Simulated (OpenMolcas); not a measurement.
# Ir⁶⁺ among point charges: CASSCF and CASPT2 levels and susceptibility, part 2 of 2

How does a field of 3 point charges split the states of Ir⁶⁺, and what χT follows?

OpenMolcas 26.06; ANO-RCC-VDZP, DKH2, active space 3 electrons in 5 orbitals (5d), orbitals: per spin and parity. Surroundings: 3 point charges of -2 e arranged as a planar triangle (D3h), 1.98 Å from the ion. The steps go on from the part before.

**8. Summary of results**

What follows sums up all 2 parts.

| quantity | value |
| --- | --- |
| method | SS-CASPT2, IPEA 0.25, imaginary shift 0.1 (closed shells correlated: 4f 5s 5p) |
| spin-free ground state | 4A2, 1-fold in its orbital part |
| first state of the same spin within the active space | 4A1 at 3150 cm⁻¹ |
| lowest level | 2-fold E3/2, g = 0.00, 0.00, 1.81 |
| next level | 3708.0 cm⁻¹ |
| χT at 300 K | 0.12 cm³ K/mol |
| effective moment at 300 K | 0.99 μB |

Cost by method:

| method | time of its own steps | time with the reference |
| --- | --- | --- |
| A. CASSCF | 12 s | 12 s |
| B. SS-CASPT2, IPEA 0.25, imaginary shift 0.1, +4f 5s 5p | 9.6 s | 21 s |

Times are of one thread on a shared host.

In words: The spin-free ground state (4A2) comes to 51 % from free-ion P terms and keeps the highest spin of the shell. χT at 300 K is 0.12, against 1.88 cm³ K/mol for the spin alone, so spin-orbit coupling lowers it. CASPT2 does not keep the components of a term degenerate, and the means are used. The field of point charges can differ much from that of real complexes. This is an electrostatic model: the charges have no orbitals.

Time and hardware: of two timed runs behind this, the shorter took 9.6 s of wall time and the longer 12 s, on one thread of Intel Xeon Platinum 8488C (Sapphire Rapids). Launch command: `OMP_NUM_THREADS=1 MOLCAS_MEM=1689 MOLCAS_PROJECT=a pymolcas a.inp > a.log`. The machines were shared with other jobs.
